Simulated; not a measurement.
# Al2O3: energy over the lattice constants a and c

A grid of calculations on Al₂O₃ (R3m, No. 160; 5 atoms in the cell), to see where the energy is lowest and how it rises around there.

Program: an electronic-structure code. Level of theory: DFT PBEsol, scalar-relativistic, plane waves, PAW. These are calculated values, not measurements.

16 further runs of the same task are left out: 16 set aside as unsound or not needed.

## 1. The system as given

The structure is trigonal, space group R3m (No. 160). Conventional cell: a = 3.002 Å, b = 3.002 Å, c = 17.300 Å, α = 90.00°, β = 90.00°, γ = 120.00°. Al (site symmetry 3m) is surrounded by 6 O at 1.96 to 1.98 Å. Al (site symmetry 3m) has 5 O at 1.73 to 1.96 Å as nearest neighbours. O (site symmetry 3m) is surrounded by 3 Al at 1.73 Å. O (site symmetry 3m) is surrounded by 4 Al at 1.92 to 1.98 Å. O (site symmetry 3m) has 4 Al at 1.96 Å as nearest neighbours.

Coordinates:

```
Al O
1.0
     1.50084    0.86651    5.76671
    -1.50084    0.86651    5.76671
     0.00000   -1.73302    5.76671
Al O
2 3
Direct
  0.80706 0.80706 0.80706
  0.30674 0.30674 0.30674
  0.97183 0.97183 0.97183
  0.41788 0.41788 0.41788
  0.19349 0.19349 0.19349
```

Source of the structure: the Materials Project (structure only).

## 2. Quick check of gap, pressure and forces

input.yaml

```yaml
crystal:
  lattice:
    - [1.500843248, 0.8665122532, 5.76671378]
    - [-1.500843248, 0.8665122532, 5.76671378]
    - [0.0, -1.7330245065, 5.76671378]
  atoms:
    - { symbol: Al, position: [0.80706128, 0.80706128, 0.80706128] }
    - { symbol: Al, position: [0.30673961, 0.30673961, 0.30673961] }
    - { symbol: O, position: [0.97182741, 0.97182741, 0.97182741] }
    - { symbol: O, position: [0.41787587, 0.41787587, 0.41787587] }
    - { symbol: O, position: [0.19349481, 0.19349481, 0.19349481] }
basis:
  ecutwfc: 520.0
kpoints:
  mp_grid: { grid: [9, 9, 9] }
hamiltonian:
  xc: pbesol
scf:
  occupations: { method: gaussian, width: 0.1 }
output:
  forces: true
  stress: true
  eigenvalues: true
```

Run with:

```sh
> dft run input.yaml --threads 1 --pin off --max-ram 2048MiB --backend cpu --events-out ev --progress --plain --runs-dir out
```

Log, shortened:

```text
[...]
SCF converged after 6 iterations
Free energy (F): -2738.897710 eV
[...]
E sigma→0 (E₀):  -2738.897710 eV
Fermi energy:    9.830334 eV
[...]
--- Forces (eV/Å), atoms counted from 1 ---
  atom   1  Al    -0.00000000     0.00000000    -0.02076938
  atom   2  Al     0.00000000    -0.00000000     0.00284640
  atom   3  O      0.00000000     0.00000000    -0.01097076
  atom   4  O     -0.00000000     0.00000000    -0.03312069
  atom   5  O      0.00000000    -0.00000000     0.06200372
[...]
--- Stress (GPa, compression-positive) ---
        3.091832       0.000000       0.000000
        0.000000       3.091832       0.000000
        0.000000       0.000000       1.455719
  P = ⅓ Tr σ = 2.5465 GPa (25.465 kbar)
--- Band table (eV; the first three rows and the last of 85) ---
  k-point 0: bands = ["-12.0456", "-10.2674", "-9.1116", "2.6707", "3.2286", "3.8401", "3.8401", "5.8168", "5.8168", "6.7191", "6.7191", "7.7424", "11.9183", "15.3134", "15.4887", "20.1319"]
[...]
```

Run time: 5.1 s. Hardware: 1 thread of Intel Xeon 6975P-C (Granite Rapids), shared host; peak memory 0.42 GiB.

From the probe: pressure 2.5 GPa, largest force 0.06 eV/Å, gap on this mesh 4.18 eV.

(Part 1 of 4 ends here.)
